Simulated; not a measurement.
**Al with one O guest: a line through an energy map**

One line of a two-coordinate grid on Al with one O guest (9 atoms in the cell): place of O9 along a2 is varied, at place of O9 along a1 = 0.333.

Method: DFT PBE+D3(BJ), scalar-relativistic, plane waves, PAW.

3 further runs of the same task are left out: 1 for a known fault of the program, 2 set aside as unsound or not needed.

## 1. The structure to begin with

The structure is hexagonal, space group P6_3/mmc (No. 194). Conventional cell: a = 2.804 Å, b = 2.804 Å, c = 4.675 Å, α = 90.00°, β = 90.00°, γ = 120.00°. Around Al (site symmetry -6m2) lie 12 Al at 2.80 to 2.84 Å.

As a file:

```
Al
1.0
     2.80357    0.00000    0.00000
    -1.40179    2.42796    0.00000
     0.00000    0.00000    4.67509
Al
2
Direct
  0.66667 0.33333 0.75000
  0.33333 0.66667 0.25000
```

It goes back to an entry of the Materials Project, which need not be the stable form.

It is the result of an earlier relaxation at this level (volume 15.91 Å³/atom; gap on the mesh: none (metal)).

## 2. Plan of the line

Atoms count from 1 in the order of the input.

A guest moved over a lattice plane through the rigid host; the plane is (1 0 0) of the conventional cell, half-way across the widest gap between atomic layers, origin above Al3.

First coordinate, place of O9 along a1: 12 values from 0.000 to 0.917, periodic. Second coordinate, place of O9 along a2: 12 values from 0.000 to 0.917, periodic.

Nothing else is relaxed (host rigid, guest held in the plane). Points are written as (first, second).

The two vectors of the plane (Å): (1.402, -2.428, 0.000); (0.000, 0.000, -4.675).

## 3. The run at (4/12, 0/12) of the map's two axes

Contents of input.yaml:

```yaml
crystal:
  lattice:
    - [-1.4017850509, 2.4279629295, -4.6750895444]
    - [-1.4017850509, 2.4279629295, 4.6750895444]
    - [5.6071402037, -1.0e-10, 0.0]
  atoms:
    - { symbol: Al, position: [0.7916666667, 0.5416666667, 0.3333333333] }
    - { symbol: Al, position: [0.2916666667, 0.0416666667, 0.3333333333] }
    - { symbol: Al, position: [0.7916666667, 0.5416666667, 0.8333333333] }
    - { symbol: Al, position: [0.2916666667, 0.0416666667, 0.8333333333] }
    - { symbol: Al, position: [0.2083333333, 0.4583333333, 0.1666666667] }
    - { symbol: Al, position: [0.7083333333, 0.9583333333, 0.1666666667] }
    - { symbol: Al, position: [0.2083333333, 0.4583333333, 0.6666666667] }
    - { symbol: Al, position: [0.7083333333, 0.9583333333, 0.6666666667] }
    - { symbol: O, position: [0.7082983748, 0.4582983748, 0.999930083] }
basis:
  ecutwfc: 420
kpoints:
  mp_grid: { grid: [8, 8, 8] }
hamiltonian:
  xc: pbe
  pseudopotentials: { kind: paw, paw: { folder: soft_1 } }
  dispersion: d3bj
scf:
  occupations: { method: gaussian, width: 0.15 }
output:
  forces: true
  stress: true
  eigenvalues: true
```

Run with:

```
$ dft run input.yaml --threads 4 --pin off --max-ram 8192MiB --backend cpu --events-out ev --progress --plain --runs-dir out
```

The program printed, shortened:

```text
Warning: RAYON_NUM_THREADS=4 ignored (pool sized by the plan → 4); use --threads N
[...]
Pseudopotentials: kind: paw
Pseudopotential: Al, paw, valence charge 3, recommended cutoff 420 eV (normal), <dir>
Pseudopotential: O, paw, valence charge 6, recommended cutoff 420 eV (normal), <dir>
Functional definition: PBE
[...]
Crystal: 9 atoms, lattice volume = 127.293 Å³
Basis set: ecut = 420 eV, 2495 PW (Γ), exchange–correlation on 80×80×80 points (8 copies of the dense FFT grid, shifted against one another)
Bands: 24, of which v1, the nominal top of the filled ones, is band 15 counted from 1 (14 counted from 0)
Symmetry: 2 space group operations
Space group: Cm (ITA 8), of the structure as read, at distance tolerance 5.0e-5 Å
k-points: 150 of 512 (time reversal used)
[...]
SCF iter   1: F=—  HF=-4863.090188 eV  |F-HF|=—  |Δ(HF+E_count)|=         —  Δρ=5.06e-2  dr2=4.42e0  ethr=3.10e-3  ⟨swp⟩=7.5  Hψ=21796  notcnv=0
[...]
SCF iter   8: F=-4861.420708 eV  HF=-4861.420708 eV  |F-HF|=3.64e-9  |Δ(HF+E_count)|=   4.52e-8  Δρ=1.88e-6  dr2=5.60e-9  ethr=3.33e-10  ⟨swp⟩=11.8  Hψ=19841  notcnv=0
[...]
SCF converged after 8 iterations
Free energy (F): -4861.420708 eV
[...]
E sigma→0 (E₀):  -4861.400490 eV
Entropy (-TS):   -0.040437 eV (-4.493 meV/atom)
Fermi energy:    8.990352 eV
[...]
--- Forces (eV/Å), atoms counted from 1 ---
  atom   1  Al     3.36857217     0.54438234     0.00000000
  atom   2  Al    -0.09595099     0.80386774     0.00000000
  atom   3  Al   -46.69522310    15.90250297     0.00000000
  atom   4  Al     0.12149754    -0.50701849     0.00000000
  atom   5  Al     0.09871540     0.19153069    -0.51277251
  atom   6  Al     0.09871540     0.19153069     0.51277251
  atom   7  Al    -0.14702505    -0.26722711     0.56743912
  atom   8  Al    -0.14702505    -0.26722711    -0.56743912
[...]
--- Stress (GPa, compression-positive) ---
       75.720266     -21.038573       0.000000
      -21.038578      16.417236       0.000000
        0.000000       0.000000       8.237540
  P = ⅓ Tr σ = 33.4583 GPa (334.583 kbar)
--- Band table (eV; the first three rows and the last of 150) ---
  k-point 0: bands = ["-13.4012", "-1.8048", "-0.3927", "0.1712", "0.4729", "3.8572", "4.3193", "4.5489", "4.6316", "4.8971", "5.3229", "5.3268", "5.6600", "6.5023", "7.1301", "7.9822", "8.6079", "9.3898", "11.5737", "11.6240", "12.4968", "15.0483", "16.2816", "16.3090"]
[...]
```

Run time: 22 s. Hardware: 4 threads of Arm Neoverse N1, shared host; peak memory 0.64 GiB.

## 4. The run at (4/12, 1/12) of the map's two axes

Changes to input.yaml since step 3:

```diff
@@ -14,3 +14,3 @@
     - { symbol: Al, position: [0.7083333333, 0.9583333333, 0.6666666667] }
-    - { symbol: O, position: [0.7082983748, 0.4582983748, 0.999930083] }
+    - { symbol: O, position: [0.7499650415, 0.4166317082, 0.999930083] }
 basis:
```

Run with:

```
$ dft run input.yaml --threads 4 --pin off --max-ram 8192MiB --backend cpu --events-out ev --progress --plain --runs-dir out
```

The program printed, shortened:

```text
Warning: RAYON_NUM_THREADS=4 ignored (pool sized by the plan → 4); use --threads N
[...]
[... 4 set-up lines as earlier in the session ...]
[...]
Crystal: 9 atoms, lattice volume = 127.293 Å³
Basis set: ecut = 420 eV, 2495 PW (Γ), exchange–correlation on 80×80×80 points (8 copies of the dense FFT grid, shifted against one another)
Bands: 24, of which v1, the nominal top of the filled ones, is band 15 counted from 1 (14 counted from 0)
Symmetry: 1 space group operations
Space group: P1 (ITA 1), of the structure as read, at distance tolerance 5.0e-5 Å
k-points: 260 of 512 (time reversal used)
[...]
SCF iter   1: F=—  HF=-4865.634769 eV  |F-HF|=—  |Δ(HF+E_count)|=         —  Δρ=4.73e-2  dr2=5.34e0  ethr=3.10e-3  ⟨swp⟩=7.4  Hψ=37030  notcnv=0  defer=1
[...]
SCF converged after 8 iterations
Free energy (F): -4863.847136 eV
[...]
E sigma→0 (E₀):  -4863.827101 eV
Entropy (-TS):   -0.040072 eV (-4.452 meV/atom)
Fermi energy:    9.029706 eV
[...]
--- Forces (eV/Å), atoms counted from 1 ---
  atom   1  Al     2.52766121     0.44405920     0.65040602
  atom   2  Al    -0.09581266     0.77497054     0.01146158
  atom   3  Al   -32.48758477    11.06429159    10.80454083
  atom   4  Al     0.12984182    -0.67039968     0.01592749
  atom   5  Al    -0.00601861     0.41468639    -0.74284574
  atom   6  Al     0.33055176    -0.21925297    -0.07014757
  atom   7  Al    -0.14909126    -0.01883032     0.31115145
  atom   8  Al    -0.27865761    -0.51074898    -0.68069544
[...]
--- Stress (GPa, compression-positive) ---
       53.468547     -14.557996     -14.771429
      -14.557997      13.818289       7.537283
      -14.771430       7.537284      12.099488
  P = ⅓ Tr σ = 26.4621 GPa (264.621 kbar)
--- Band table (eV; the first three rows and the last of 260) ---
[... band rows left out ...]
[...]
```

Wall time 39 s (4 threads of Arm Neoverse N1, shared host); peak memory 0.87 GiB.

## 5. Variant: lower_state_search light, mixing.algorithm msr1, mixing.beta 0.3, preconditioner kerker

Changes to input.yaml since step 4:

```diff
@@ -25,5 +25,7 @@
   occupations: { method: gaussian, width: 0.15 }
+  lower_state_search: light
+  mixing: { algorithm: msr1, beta: 0.3, preconditioner: kerker }
 output:
   forces: true
+  eigenvalues: true
   stress: true
-  eigenvalues: true
```

Run with:

```
$ dft run input.yaml --threads 4 --pin off --max-ram 8192MiB --backend cpu --events-out ev --progress --plain --runs-dir out
```

The program printed, shortened:

```text
Warning: RAYON_NUM_THREADS=4 ignored (pool sized by the plan → 4); use --threads N
[...]
[... 4 set-up lines as earlier in the session ...]
[...]
Crystal: 9 atoms, lattice volume = 127.293 Å³
Basis set: ecut = 420 eV, 2495 PW (Γ), exchange–correlation on 80×80×80 points (8 copies of the dense FFT grid, shifted against one another)
Bands: 24, of which v1, the nominal top of the filled ones, is band 15 counted from 1 (14 counted from 0)
[... 2 set-up lines as earlier in the session ...]
k-points: 260 of 512 (time reversal used)
[...]
SCF iter   1: F=—  HF=-4865.634769 eV  |F-HF|=—  |Δ(HF+E_count)|=         —  Δρ=4.73e-2  dr2=5.34e0  ethr=3.10e-3  ⟨swp⟩=7.4  Hψ=37030  notcnv=0  defer=1
[...]
SCF converged after 8 iterations
Free energy (F): -4863.847136 eV
[...]
E sigma→0 (E₀):  -4863.827101 eV
Entropy (-TS):   -0.040072 eV (-4.452 meV/atom)
Fermi energy:    9.029707 eV
[...]
--- Forces (eV/Å), atoms counted from 1 ---
  atom   1  Al     2.52768963     0.44406515     0.65041393
  atom   2  Al    -0.09581237     0.77497258     0.01146270
  atom   3  Al   -32.48770730    11.06433052    10.80457972
  atom   4  Al     0.12984251    -0.67040642     0.01593172
  atom   5  Al    -0.00601389     0.41469089    -0.74284702
  atom   6  Al     0.33055873    -0.21925328    -0.07014654
  atom   7  Al    -0.14909679    -0.01883150     0.31115479
  atom   8  Al    -0.27866311    -0.51075293    -0.68069889
[...]
--- Stress (GPa, compression-positive) ---
       53.468784     -14.558042     -14.771470
      -14.558043      13.818310       7.537292
      -14.771472       7.537292      12.099473
  P = ⅓ Tr σ = 26.4622 GPa (264.622 kbar)
--- Band table (eV; the first three rows and the last of 260) ---
[... band rows left out ...]
[...]
```

Wall time 37 s (4 threads of Arm Neoverse N1, shared host); peak memory 0.87 GiB.

| run | ending | energy change | pressure (GPa) | gap (eV) | force (eV/Å) | cycles | time |
| --- | --- | --- | --- | --- | --- | --- | --- |
| step 4 | converged | 0 | 26.5 | 0.00 | 35.98 | 8 | 39 s |
| variant | converged | 0.0 meV/atom | 26.5 | 0.00 | 35.98 | 8 | 37 s |

The changed input (search for lower states and mixing) leaves the energy the same to the digits printed.

## 6. Grid point (4/12, 2/12) of the map's two axes

Changes to input.yaml since step 4:

```diff
@@ -14,3 +14,3 @@
     - { symbol: Al, position: [0.7083333333, 0.9583333333, 0.6666666667] }
-    - { symbol: O, position: [0.7499650415, 0.4166317082, 0.999930083] }
+    - { symbol: O, position: [0.7916317082, 0.3749650415, 0.999930083] }
 basis:
@@ -29 +29,5 @@
   eigenvalues: true
+  write_density: true
+  write_potential: true
+  elf: true
+  volumetric_format: npy
```

Run with:

```
$ dft run input.yaml --threads 4 --pin off --max-ram 8192MiB --backend cpu --events-out ev --progress --plain --runs-dir out
```

The program printed:

```text
Warning: RAYON_NUM_THREADS=4 ignored (pool sized by the plan → 4); use --threads N
Engine: dft, aarch64-unknown-linux-gnu
[... 4 set-up lines as earlier in the session ...]
  parameter kappa = 0.804
  parameter beta = 0.06672455060314922
  exchange = pbe_x(kappa = kappa, mu = beta*pi^2/3)
  correlation = pbe_c(beta = beta)
Crystal: 9 atoms, lattice volume = 127.293 Å³
Basis set: ecut = 420 eV, 2495 PW (Γ), exchange–correlation on 80×80×80 points (8 copies of the dense FFT grid, shifted against one another)
Bands: 24, of which v1, the nominal top of the filled ones, is band 15 counted from 1 (14 counted from 0)
[... 2 set-up lines as earlier in the session ...]
k-points: 260 of 512 (time reversal used)
Non-local potential: Al, projectors of the file, l = 0: 2, l = 1: 2, l = 2: 1
Non-local potential: O, projectors of the file, l = 0: 2, l = 1: 2, l = 2: 1
PAW form: soft (Blöchl's): semilocal exchange-correlation on the pseudo side does not see the compensation charge
PAW one-centre angular grid: Al, 110 points (default); XC on 64 Gauss nodes
PAW one-centre angular grid: O, 110 points (default); XC on 64 Gauss nodes
Initial density: superposition of atomic densities (chi_scale 0.1, normalization cell, long waves kept (reshape's long-wave potential 0.19 eV rms))
Initial wavefunctions: pseudopotential atomic-orbital guess
Functional: x = pbe(κ = 0.804, μ = 0.2195149727645171), c = pbe(β = 0.06672455060314922)
SCF iter   1: F=—  HF=-4870.039567 eV  |F-HF|=—  |Δ(HF+E_count)|=         —  Δρ=5.92e-2  dr2=9.90e0  ethr=3.10e-3  ⟨swp⟩=7.1  Hψ=35419  notcnv=0
preconditioner: auto → Kerker (q_TF=auto, 2.144 Å⁻¹)  [metal: Δε(μ)=0.011 eV  Ē_g=7.475 eV  σ=0.150 eV  W_gap=0.04  n_scr=16 (ndim 8)  ℏωp=17.4 eV  f_vac=0.000  D(μ)=3.38/eV (n_scr^D=16)]
SCF iter   2: F=—  HF=-4868.569274 eV  |F-HF|=—  |Δ(HF+E_count)|=    1.47e0  Δρ=2.99e-2  dr2=3.37e0  ethr=3.10e-3  ⟨swp⟩=2.3  Hψ=12793  notcnv=0  defer=648
SCF iter   3: F=—  HF=-4867.594568 eV  |F-HF|=—  |Δ(HF+E_count)|=   9.75e-1  Δρ=7.79e-3  dr2=1.86e-1  ethr=3.10e-3  ⟨swp⟩=2.6  Hψ=10758  notcnv=0  defer=641
SCF iter   4: F=—  HF=-4867.543600 eV  |F-HF|=—  |Δ(HF+E_count)|=   5.10e-2  Δρ=2.31e-3  dr2=9.95e-3  ethr=6.21e-4  ⟨swp⟩=2.2  Hψ=10705  notcnv=0  defer=611
SCF iter   5: F=—  HF=-4867.540752 eV  |F-HF|=—  |Δ(HF+E_count)|=   2.85e-3  Δρ=3.51e-4  dr2=1.14e-4  ethr=3.32e-5  ⟨swp⟩=2.6  Hψ=9658  notcnv=0  defer=611
SCF iter   6: F=—  HF=-4867.540728 eV  |F-HF|=—  |Δ(HF+E_count)|=   2.36e-5  Δρ=5.31e-5  dr2=3.28e-6  ethr=3.79e-7  ⟨swp⟩=2.1  Hψ=9574  notcnv=0  defer=611
SCF iter   7: F=—  HF=-4867.540694 eV  |F-HF|=—  |Δ(HF+E_count)|=   3.45e-5  Δρ=6.66e-6  dr2=5.13e-8  ethr=3.33e-10  ⟨swp⟩=13.6  Hψ=48578  notcnv=0
SCF iter   8: F=-4867.540694 eV  HF=-4867.540694 eV  |F-HF|=3.16e-10  |Δ(HF+E_count)|=   8.53e-9  Δρ=8.00e-7  dr2=8.03e-10  ethr=1.71e-10  ⟨swp⟩=4.6  Hψ=28974  notcnv=0
SCF 1 converged in 8 iterations: F = -4867.540694 eV  dr2 = 8.03e-10
SCF converged after 8 iterations
Free energy (F): -4867.540694 eV
Harris-Foulkes:  -4867.540694 eV  (|F-HF|=3.16e-10)
Internal energy: -4867.501728 eV  (E = F + TS)
E sigma→0 (E₀):  -4867.521211 eV
Entropy (-TS):   -0.038966 eV (-4.330 meV/atom)
Fermi energy:    9.108910 eV
--- Per-component energies (eV) ---
  E_band       = 81.004375
  E_kinetic    = 370.408949
  E_local      = -521.507989  (includes V_loc(G=0)·N_el)
  E_nonlocal   = 136.694002
  E_hartree    = 251.666488
  E_xc         = -379.454701
  E_vxc        = -332.993239  (∫ρ·V_xc dr)
  E_paw        = -3921.266685  (= ΣΔE_a)
  E_vpaw       = -74.931482  (= ΣTr[D̂ρ^β])
  E_aug_tail   = 0.000781  (compensation charges beyond the density's cutoff)
  E_ewald      = -801.013787
  E_disp       = -3.028785  (pairwise vdW)
  E_smearing   = -0.038966  (= −TS)
  E_closure    = 0.000000  (closes the sum)
  Σ components = -4867.540694   (vs F -4867.540694, Δ=0.00e0)
--- Forces (eV/Å), atoms counted from 1 ---
  atom   1  Al     1.37844534     0.28911575     0.69656723
  atom   2  Al    -0.08975597     0.68121123     0.10537762
  atom   3  Al   -11.97964636     4.12822359     8.02765992
  atom   4  Al     0.19701571    -1.02693895     0.26713884
  atom   5  Al     0.03141163     0.67324383    -0.88336605
  atom   6  Al     0.67748492    -0.62873451    -0.56887219
  atom   7  Al    -0.25285455     0.18669396     0.01427198
  atom   8  Al    -0.43445629    -0.64384646    -0.59182780
  atom   9  O     10.47235878    -3.65897754    -7.06694687
  max |Σ_I F_I| component: 9.11e-6 eV/Å
--- Stress (GPa, compression-positive) ---
       22.072493      -5.610471     -10.499324
       -5.610468      10.145562       5.824247
      -10.499325       5.824252      11.679482
  P = ⅓ Tr σ = 14.6325 GPa (146.325 kbar)
--- Band table (eV; the first three rows and the last of 260) ---
  k-point 0: bands = ["-13.6158", "-1.7202", "-0.3915", "-0.1906", "0.2028", "3.8775", "4.4113", "4.4649", "4.7690", "5.1086", "5.3809", "5.4305", "5.5858", "6.6659", "7.2923", "8.4269", "8.7369", "10.0417", "11.2612", "11.4670", "12.6716", "15.1336", "16.1623", "16.2466"]
  k-point 1: bands = ["-13.6149", "-1.7145", "-0.3524", "-0.1920", "0.2045", "3.1047", "4.3748", "4.5887", "4.6436", "5.3620", "5.6300", "5.6935", "6.0910", "6.5164", "7.2181", "8.5281", "9.0347", "9.7337", "10.6773", "12.2123", "13.3325", "14.6798", "14.7541", "14.9603"]
  k-point 2: bands = ["-13.6126", "-1.6956", "-0.2709", "-0.1970", "0.2355", "2.2598", "4.1928", "4.3817", "4.6022", "5.5291", "5.8355", "5.8865", "6.9701", "7.2700", "7.4607", "8.6666", "8.8397", "9.4674", "10.9689", "12.9754", "13.0341", "13.2110", "13.9613", "14.3588"]
  k-point 259: bands = ["-13.6025", "-0.9813", "-0.9192", "-0.3193", "0.8853", "1.7012", "2.6458", "2.9788", "3.8349", "4.1960", "7.6269", "8.1944", "8.3281", "8.4273", "9.5968", "9.9762", "10.3302", "10.7532", "12.1893", "12.5286", "12.7539", "13.3193", "13.6384", "13.6950"]
```

It took 54 s on 4 threads of Arm Neoverse N1, shared host; peak memory 0.89 GiB.

Density in a lattice plane of the grid's cell (edges 5.45 and 5.61 Å, at 0.792 of the third edge), which holds Al and O.

Values in e/Å³, 12 rows by 12 columns:
```
0.20 0.19 0.27 1.09 3.56 2.79 0.54 0.11 0.17 0.21 0.19 0.19
0.20 0.18 0.22 0.37 0.60 0.39 0.07 0.07 0.17 0.21 0.20 0.21
0.11 0.13 0.19 0.19 0.20 0.15 0.10 0.14 0.22 0.21 0.21 0.18
0.10 0.16 0.21 0.17 0.17 0.20 0.21 0.23 0.21 0.19 0.21 0.14
0.19 0.22 0.19 0.15 0.15 0.18 0.21 0.21 0.20 0.20 0.21 0.19
0.21 0.20 0.16 0.14 0.15 0.19 0.22 0.22 0.22 0.21 0.20 0.20
0.20 0.20 0.18 0.16 0.18 0.20 0.13 0.11 0.18 0.22 0.18 0.18
0.19 0.20 0.22 0.19 0.20 0.15 0.06 0.07 0.17 0.22 0.20 0.20
0.10 0.14 0.21 0.19 0.19 0.18 0.12 0.12 0.20 0.21 0.22 0.18
0.09 0.14 0.19 0.18 0.38 0.65 0.47 0.23 0.19 0.20 0.22 0.15
0.18 0.19 0.18 0.46 2.36 3.52 1.20 0.30 0.18 0.20 0.22 0.19
0.21 0.18 0.24 1.29 6.94 7.21 1.59 0.31 0.20 0.21 0.20 0.21
```
Columns run along the first of these edges and rows up along the second, over one cell in 12 and 12 even steps from the bottom left corner. Atoms in the plane (fractional): Al at (0.54, 0.33), Al at (0.54, 0.83), O at (0.37, 1.00).

ELF in the same plane.

Values, 12 rows by 12 columns:
```
0.58 0.33 0.27 0.75 0.76 0.84 0.45 0.02 0.30 0.59 0.51 0.55
0.48 0.29 0.25 0.36 0.56 0.32 0.05 0.10 0.26 0.58 0.55 0.61
0.08 0.11 0.30 0.22 0.21 0.12 0.06 0.13 0.53 0.58 0.60 0.35
0.06 0.26 0.57 0.43 0.41 0.51 0.54 0.60 0.58 0.54 0.57 0.20
0.38 0.64 0.59 0.40 0.37 0.49 0.60 0.61 0.56 0.55 0.58 0.40
0.60 0.58 0.44 0.31 0.34 0.50 0.59 0.55 0.59 0.59 0.55 0.55
0.55 0.55 0.47 0.41 0.48 0.51 0.14 0.08 0.35 0.61 0.51 0.49
0.42 0.49 0.62 0.56 0.53 0.22 0.11 0.17 0.34 0.66 0.58 0.54
0.07 0.20 0.58 0.43 0.26 0.14 0.06 0.07 0.49 0.66 0.65 0.33
0.05 0.19 0.36 0.15 0.39 0.70 0.61 0.24 0.38 0.59 0.63 0.20
0.35 0.40 0.18 0.46 0.80 0.77 0.76 0.31 0.31 0.57 0.62 0.42
0.59 0.34 0.22 0.80 0.52 0.51 0.82 0.29 0.37 0.60 0.57 0.58
```
Columns run along the first of these edges and rows up along the second, over one cell in 12 and 12 even steps from the bottom left corner. Atoms in the plane (fractional): Al at (0.54, 0.33), Al at (0.54, 0.83), O at (0.37, 1.00).

Both are smooth fields of the valence electrons: close to the nuclei they are not physical.

Outside the cores ELF peaks at 0.85 on the O–Al line, 0.7 Å from O; 0.83 in the shell around O, 0.6 Å from O; 0.74 on the Al–Al line, 1.2 Å from Al.

(Continued in part 2 of 2.)
